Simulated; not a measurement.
# GeSb2Te4: Ti on a Ge site, part 2 of 4

What does Ti on a Ge site do to the electrons of GeSb2Te4 (R3m host)? The defect is relaxed in a supercell and its densities are compared with the perfect crystal's.

DFT PBE, scalar-relativistic, plane waves, PAW. The steps go on from the part before.

**4. The neutral defect**

Input file input.yaml:

```yaml
crystal:
  lattice:
    - [8.61892, 0.0, -1.0e-06]
    - [-2.15473, -1.244034, -13.897081]
    - [0.0, 14.928408, -1.0e-06]
  atoms:
    - { symbol: Ti, position: [0.564702107, 0.2659696678, 0.8558573156], spin: 0.69 }
    - { symbol: Ge, position: [0.3207234054, 0.2867125177, 0.6012148643] }
    - { symbol: Ge, position: [0.069812135, 0.2875288632, 0.3559288412] }
    - { symbol: Ge, position: [0.8184340119, 0.2888232852, 0.1043979254] }
    - { symbol: Ge, position: [0.0674287955, 0.2848611384, 0.8562968167] }
    - { symbol: Ge, position: [0.8209822124, 0.2882246113, 0.6029304178] }
    - { symbol: Ge, position: [0.5703470537, 0.2890670652, 0.3546821109] }
    - { symbol: Ge, position: [0.3184722737, 0.2881139833, 0.1060840957] }
    - { symbol: Sb, position: [0.6829427157, 0.7224495769, 0.8937663276] }
    - { symbol: Sb, position: [0.4305999708, 0.7217990015, 0.6461570202] }
    - { symbol: Sb, position: [0.181165696, 0.7257559121, 0.3974583952] }
    - { symbol: Sb, position: [0.9312999778, 0.7224765122, 0.1451302555] }
    - { symbol: Sb, position: [0.1839552138, 0.7239424152, 0.8932688089] }
    - { symbol: Sb, position: [0.9281049158, 0.7120034358, 0.6457009174] }
    - { symbol: Sb, position: [0.6834903225, 0.727341916, 0.3973185267] }
    - { symbol: Sb, position: [0.4277790557, 0.7028483917, 0.1429087249] }
    - { symbol: Sb, position: [0.2570548937, 0.0115067887, 0.7514740973] }
    - { symbol: Sb, position: [0.0029633096, 0.011573107, 0.4997998132] }
    - { symbol: Sb, position: [0.7571079222, 0.016490439, 0.2529153905] }
    - { symbol: Sb, position: [0.5041053555, 0.0140754932, 7.08106e-05] }
    - { symbol: Sb, position: [0.7544746462, 0.0126506588, 0.7497965589] }
    - { symbol: Sb, position: [0.4989023331, -0.0051582895, 0.4951527962] }
    - { symbol: Sb, position: [0.2527650168, 0.0174763173, 0.2522566776] }
    - { symbol: Sb, position: [-0.0032491675, -0.0143941862, 0.0054024177] }
    - { symbol: Te, position: [0.3550273855, 0.3712431277, 0.7839717032], spin: 0.2 }
    - { symbol: Te, position: [0.0967786099, 0.3898163416, 0.5305832412] }
    - { symbol: Te, position: [0.844892401, 0.3876219898, 0.2808754669] }
    - { symbol: Te, position: [0.5913151395, 0.3795768093, 0.020714523], spin: 0.2 }
    - { symbol: Te, position: [0.8253004065, 0.3753175828, 0.7840181915], spin: 0.2 }
    - { symbol: Te, position: [0.5953109024, 0.3889352526, 0.530358121] }
    - { symbol: Te, position: [0.3436926324, 0.3884591262, 0.2802313744] }
    - { symbol: Te, position: [0.0927545578, 0.3863192836, 0.0299698659] }
    - { symbol: Te, position: [0.9039557571, 0.6033960598, 0.9673923551] }
    - { symbol: Te, position: [0.6479809782, 0.5979709688, 0.720093173] }
    - { symbol: Te, position: [0.4025959001, 0.6045212631, 0.4697298661] }
    - { symbol: Te, position: [0.1467716891, 0.5985016111, 0.2188817521] }
    - { symbol: Te, position: [0.4027929846, 0.5964829218, 0.9629803449] }
    - { symbol: Te, position: [0.1525785585, 0.5992942077, 0.7196500688] }
    - { symbol: Te, position: [0.9008257503, 0.6013584284, 0.4670208244] }
    - { symbol: Te, position: [0.6561914862, 0.5973011717, 0.2157927397] }
    - { symbol: Te, position: [0.4695318429, 0.8709294333, 0.8238549016] }
    - { symbol: Te, position: [0.2137125688, 0.8661696815, 0.5735771203] }
    - { symbol: Te, position: [0.9685108561, 0.8702451894, 0.3215817968] }
    - { symbol: Te, position: [0.7147911895, 0.8695129479, 0.0742619895] }
    - { symbol: Te, position: [0.9693594937, 0.8681585341, 0.8215551944] }
    - { symbol: Te, position: [0.7177095027, 0.8657633413, 0.5716922557] }
    - { symbol: Te, position: [0.4679626652, 0.869358406, 0.3216962751] }
    - { symbol: Te, position: [0.2230913939, 0.8705754306, 0.0739151364] }
    - { symbol: Te, position: [0.7775599456, 0.1379257939, 0.9241812056] }
    - { symbol: Te, position: [0.5379987046, 0.1377841058, 0.684746754] }
    - { symbol: Te, position: [0.2862521586, 0.133687222, 0.4312636199] }
    - { symbol: Te, position: [0.033587004, 0.1328848964, 0.1745272267] }
    - { symbol: Te, position: [0.2937906615, 0.1381661498, 0.9252476196] }
    - { symbol: Te, position: [0.035385302, 0.1330916597, 0.6773801724] }
    - { symbol: Te, position: [0.7801845084, 0.1334469833, 0.4298753801] }
    - { symbol: Te, position: [0.5342406836, 0.1358631231, 0.1783880011] }
magnetization:
  spin_polarized: true
basis:
  ecutwfc: 420
  fft_grid_basis: typed
kpoints:
  mp_grid: { grid: [2, 1, 1] }
hamiltonian:
  xc: pbe
  pseudopotentials: { kind: paw }
scf:
  occupations: { method: gaussian, width: 0.05 }
output:
  forces: true
  stress: false
  eigenvalues: true
  bader: true
  write_density: true
  volumetric_format: npy
  populations: true
```

Command:

```
$ dft run input.yaml --threads 8 --pin off --max-ram 16384MiB --backend cpu --events-out ev --progress --plain --runs-dir out
```

What it wrote:

```text
Warning: RAYON_NUM_THREADS=8 ignored (pool sized by the plan → 8); use --threads N
Engine: dft, x86_64-unknown-linux-gnu
Pseudopotentials: kind: paw
Pseudopotential: Ti, paw, valence charge 12, recommended cutoff 420 eV (normal), Ti.paw
Pseudopotential: Ge, paw, valence charge 14, recommended cutoff 420 eV (normal), Ge.paw
Pseudopotential: Sb, paw, valence charge 15, recommended cutoff 420 eV (normal), Sb.paw
Pseudopotential: Te, paw, valence charge 16, recommended cutoff 420 eV (normal), Te.paw
Functional definition: PBE
  parameter kappa = 0.804
  parameter beta = 0.06672455060314922
  exchange = pbe_x(kappa = kappa, mu = beta*pi^2/3)
  correlation = pbe_c(beta = beta)
Crystal: 56 atoms, lattice volume = 1788.092 Å³
Basis set: ecut = 420 eV, 34933 PW (Γ), exchange–correlation on 120×192×200 points (8 copies of the dense FFT grid, shifted against one another)
Bands: 518, of which v1, the nominal top of the filled ones, is band 431 counted from 1 (430 counted from 0)
Symmetry: 1 space group operations
Space group: P1 (ITA 1), of the structure as read, at distance tolerance 1.2e-4 Å
Magnetic group: BNS 1.1 (UNI 1), of the structure as read, at distance tolerance 1.2e-4 Å
k-points: 2
Non-local potential: Ti, projectors of the file, l = 0: 3, l = 1: 2, l = 2: 3, l = 3: 1
Non-local potential: Ge, projectors of the file, l = 0: 2, l = 1: 2, l = 2: 3, l = 3: 1
Non-local potential: Sb, projectors of the file, l = 0: 2, l = 1: 2, l = 2: 2, l = 3: 2
Non-local potential: Te, projectors of the file, l = 0: 2, l = 1: 2, l = 2: 2, l = 3: 2
PAW form: soft (Blöchl's): semilocal exchange-correlation on the pseudo side does not see the compensation charge
PAW one-centre angular grid: Ti, 590 points (default); XC on 64 Gauss nodes
PAW one-centre angular grid: Ge, 590 points (default); XC on 64 Gauss nodes
PAW one-centre angular grid: Sb, 590 points (default); XC on 64 Gauss nodes
PAW one-centre angular grid: Te, 590 points (default); XC on 64 Gauss nodes
Initial density: superposition of atomic densities (chi_scale 0.1, normalization cell, long waves kept (reshape's long-wave potential 0.23 eV rms))
Starting moments: Σ|m| = 1.29 μB on 4 of 56 sites
Initial wavefunctions: pseudopotential atomic-orbital guess
Functional: x = pbe(κ = 0.804, μ = 0.2195149727645171), c = pbe(β = 0.06672455060314922)
SCF iter   1: F=—  HF=-359685.336740 eV  |F-HF|=—  |Δ(HF+E_count)|=         —  Δρ=2.09e-2 (↑2.09e-2 ↓9.03e-3)  dr2=7.13e1  dr2_m=1.42e0  M=2.338 μB ∫|m|=2.804 μB  β_m=0.30  ethr=3.10e-3  ⟨swp⟩=6.0  Hψ=8746  notcnv=0  defer=41
Mixer restart at iter 1: flushing history
preconditioner: auto → Resta (q_TF=auto, 2.416 Å⁻¹)  ε∞=4.6  [insulator: Δε(μ)=0.168 eV  Ē_g=8.070 eV  σ=0.050 eV  W_gap=0.62  n_scr=430 (ndim 8)  ℏωp=15.3 eV  f_vac=0.011  D(μ)=16.83/eV (n_scr^D=66)  ε∞_Penn≈4.6]
spin=Collinear: Resta preconditioning applied to the charge; magnetization (m = ρ↑ − ρ↓) channel mixes plain (no charge-response kernel on spin).
SCF iter   2: F=—  HF=-359682.173500 eV  |F-HF|=—  |Δ(HF+E_count)|=    3.16e0  Δρ=6.43e-3 (↑6.43e-3 ↓6.28e-3)  dr2=5.16e0  dr2_m=4.10e-2  M=1.183 μB ∫|m|=1.599 μB  β_m=0.33  ethr=3.10e-3  ⟨swp⟩=3.0  Hψ=4169  notcnv=0  defer=315
[... 1 line left out ...]
spin=Collinear: Kerker preconditioning applied to the charge; magnetization (m = ρ↑ − ρ↓) channel mixes plain (no charge-response kernel on spin).
[... 12 lines left out ...]
SCF iter  15: F=—  HF=-359681.434504 eV  |F-HF|=—  |Δ(HF+E_count)|=   1.40e-7  Δρ=1.68e-6 (↑1.68e-6 ↓7.46e-7)  dr2=2.53e-7  dr2_m=1.17e-8  M=1.009 μB ∫|m|=1.587 μB  β_m=0.90  ethr=8.96e-11  ⟨swp⟩=2.0  Hψ=3149  notcnv=0  defer=309
SCF iter  16: F=—  HF=-359681.434504 eV  |F-HF|=—  |Δ(HF+E_count)|=   5.11e-8  Δρ=6.72e-7 (↑6.72e-7 ↓4.04e-7)  dr2=4.64e-8  dr2_m=1.41e-9  M=1.009 μB ∫|m|=1.587 μB  β_m=0.95  ethr=2.94e-11  ⟨swp⟩=2.0  Hψ=3635  notcnv=0  defer=309
[... 90 lines left out ...]
     0     Ti     11.3905     0.8844
     1     Ge     14.1212     0.0207
     2     Ge     14.1059     0.0002
     3     Ge     14.1239     0.0151
     4     Ge     14.1137     0.0263
     5     Ge     14.1115     0.0084
     6     Ge     14.1235     0.0027
     7     Ge     14.1151     0.0070
     8     Sb     14.7347     0.0077
     9     Sb     14.7381     0.0115
    10     Sb     14.7398     0.0151
    11     Sb     14.7383     0.0075
    12     Sb     14.7405     0.0185
    13     Sb     14.7473     0.0024
    14     Sb     14.7456     0.0318
    15     Sb     14.7709    -0.0019
    16     Sb     14.7257     0.0245
    17     Sb     14.7432     0.0072
    18     Sb     14.7476     0.0163
    19     Sb     14.7414     0.0399
    20     Sb     14.7462     0.0610
    21     Sb     14.7272    -0.0008
    22     Sb     14.7518     0.0212
    23     Sb     14.7171    -0.0007
    24     Te     16.0894    -0.0565
    25     Te     15.9497    -0.0112
    26     Te     15.9522    -0.0111
    27     Te     16.0783    -0.0429
    28     Te     16.0879    -0.0485
    29     Te     15.9393    -0.0100
    30     Te     15.9542    -0.0078
    31     Te     15.9372    -0.0112
    32     Te     16.0338    -0.0022
    33     Te     16.0273     0.0089
    34     Te     16.0392    -0.0039
    35     Te     16.0151     0.0026
    36     Te     16.0125     0.0076
    37     Te     16.0273     0.0081
    38     Te     16.0316    -0.0060
    39     Te     16.0204     0.0115
    40     Te     16.1968    -0.0026
    41     Te     16.1744    -0.0021
    42     Te     16.1928    -0.0018
    43     Te     16.1451    -0.0043
    44     Te     16.1708    -0.0015
    45     Te     16.1656    -0.0028
    46     Te     16.1588    -0.0049
    47     Te     16.1449    -0.0051
    48     Te     16.1030    -0.0183
    49     Te     16.0905    -0.0140
    50     Te     15.9809    -0.0003
    51     Te     15.9924    -0.0023
    52     Te     16.1045    -0.0163
    53     Te     15.9786    -0.0031
    54     Te     15.9850     0.0006
    55     Te     15.9656    -0.0003
  spilling = 0.002546 (of n_electrons = 862.000000)
--- Bader charges: 56 sites ---
  site symbol  charge [e]  shift [e]    m [muB]
     0     Ti      1.3241     0.0025     0.7634
     1     Ge      0.3472     0.0000     0.0159
     2     Ge      0.3722     0.0000     0.0001
     3     Ge      0.3463     0.0000     0.0126
     4     Ge      0.3559     0.0000     0.0196
     5     Ge      0.3558     0.0000     0.0061
     6     Ge      0.3502     0.0000     0.0019
     7     Ge      0.3549     0.0000     0.0054
     8     Sb      0.5222     0.0000     0.0065
     9     Sb      0.5229     0.0000     0.0092
    10     Sb      0.5216     0.0000     0.0126
    11     Sb      0.5147     0.0000     0.0061
    12     Sb      0.5208     0.0000     0.0146
    13     Sb      0.5024     0.0000     0.0029
    14     Sb      0.5172     0.0000     0.0264
    15     Sb      0.4553     0.0000    -0.0005
    16     Sb      0.5298     0.0000     0.0209
    17     Sb      0.5196     0.0000     0.0059
    18     Sb      0.5121     0.0000     0.0133
    19     Sb      0.5153     0.0000     0.0336
    20     Sb      0.5084     0.0000     0.0528
    21     Sb      0.5345     0.0000    -0.0013
    22     Sb      0.5072     0.0000     0.0174
    23     Sb      0.5368     0.0000    -0.0007
    24     Te     -0.5177     0.0005    -0.0167
    25     Te     -0.3511     0.0000    -0.0090
    26     Te     -0.3551     0.0000    -0.0106
    27     Te     -0.4968     0.0005    -0.0073
    28     Te     -0.5130     0.0005    -0.0176
    29     Te     -0.3405     0.0000    -0.0083
    30     Te     -0.3563     0.0000    -0.0072
    31     Te     -0.3419     0.0000    -0.0093
    32     Te     -0.2718     0.0000    -0.0003
    33     Te     -0.2692     0.0000     0.0080
    34     Te     -0.2750     0.0000    -0.0024
    35     Te     -0.2552     0.0000     0.0024
    36     Te     -0.2525     0.0000     0.0072
    37     Te     -0.2701     0.0000     0.0088
    38     Te     -0.2728     0.0000    -0.0048
    39     Te     -0.2551     0.0000     0.0109
    40     Te     -0.4628     0.0000     0.0002
    41     Te     -0.4476     0.0000     0.0010
    42     Te     -0.4564     0.0000    -0.0002
    43     Te     -0.4222     0.0000    -0.0012
    44     Te     -0.4471     0.0000     0.0005
    45     Te     -0.4407     0.0000     0.0048
    46     Te     -0.4303     0.0000    -0.0020
    47     Te     -0.4205     0.0000    -0.0003
    48     Te     -0.4821     0.0003     0.0060
    49     Te     -0.4717     0.0003     0.0036
    50     Te     -0.3366     0.0000     0.0027
    51     Te     -0.3442     0.0000     0.0004
    52     Te     -0.4876     0.0004     0.0013
    53     Te     -0.3344     0.0000    -0.0003
    54     Te     -0.3416     0.0000     0.0020
    55     Te     -0.3277     0.0000     0.0027
  estimated error of the sums over rays = 5.4e-4 e
```

Run time: 1.9 min. Hardware: 8 threads of Intel Xeon 6975P-C (Granite Rapids), shared host; peak memory 11 GiB.

Spin density, up less down.

Spin density, up less down in a lattice plane of the grid's cell (edges 14.12 and 14.93 Å, at 0.565 of the third edge), which holds Ti and Ge.

Ten even steps from '0' (-5.57 × 10⁻³ e/Å³) to '9' (570.80 × 10⁻³ e/Å³):
```
0000000000000000000000
0000024000000000000000
0000049100000000000000
0000004000000000000000
0000000000000000000000
0000000000000000000000
0000000000000000000000
0000000000000000000000
0000000000000000000000
0000000000000000000000
0000000000000000000000
0000000000000000000000
0000000000000000000000
0000000000000000000000
0000000000000000000000
0000000000000000000000
0000000000000000000000
0000000000000000000000
0000000000000000000000
0000000000000000000000
```
Columns run along the first of these edges and rows up along the second, over one cell in 22 and 20 even steps from the bottom left corner. Atoms in the plane (fractional): Ti at (0.27, 0.86), Ge at (0.29, 0.35).

*What does the spin density show?*

- The supercell carries 1.0 μB.
- The unpaired spin is localised: about 75 % lies on the atoms within 3.2 Å of the site, which are 10 % of all atoms; mostly on the Ti atom at the site (70 %).

Density of the defect cell less that of the perfect one in a lattice plane of the grid's cell (edges 14.12 and 14.93 Å, at 0.565 of the third edge), which holds Ti and Ge.

Values in e/Å³, 12 rows by 12 columns:
```
 0.01  0.02  0.05  0.25 -0.04  0.02  0.00  0.01 -0.01 -0.01  0.00  0.01
 0.01  0.01  0.00  4.68 -0.73 -0.01  0.00  0.01 -0.01 -0.01 -0.02  0.11
 0.00  0.03  0.19  0.03 -0.01  0.00  0.00  0.17  0.02  0.00 -0.01  0.00
-0.01 -0.61  1.05  0.01  0.00  0.00 -0.01 -0.05 -0.01  0.01  0.00  0.00
-0.03 -0.09 -0.02  0.00  0.00 -0.11 -0.01  0.00  0.00 -0.01 -0.01  0.00
-0.02 -0.10  0.00  0.00  0.11  0.23  0.00  0.00  0.02  0.01  0.00  0.06
 0.03 -0.01  0.00 -0.02  0.00  0.00  0.00 -0.01 -0.03  0.03  0.00  0.03
 0.00  0.00  0.00  0.21  0.11  0.00  0.00 -0.01 -0.04 -0.01 -0.02  0.05
-0.01 -0.01  0.04  0.00  0.01  0.00 -0.01 -0.16 -0.02 -0.01 -0.01  0.00
-0.01 -0.45  1.35  0.02  0.00 -0.01 -0.01 -0.05  0.04 -0.06 -0.02  0.00
-0.01  0.01  0.01  0.00 -0.03 -0.47 -0.03  0.00  0.02 -0.03 -0.02  0.01
-0.56  0.14  0.01  0.03  1.37  0.38 -0.02  0.00  0.00 -0.01 -0.01 -0.03
```
Columns run along the first of these edges and rows up along the second, over one cell in 12 and 12 even steps from the bottom left corner. Atoms in the plane (fractional): Ti at (0.27, 0.86), Ge at (0.29, 0.35).

[end of part 2 of 4]
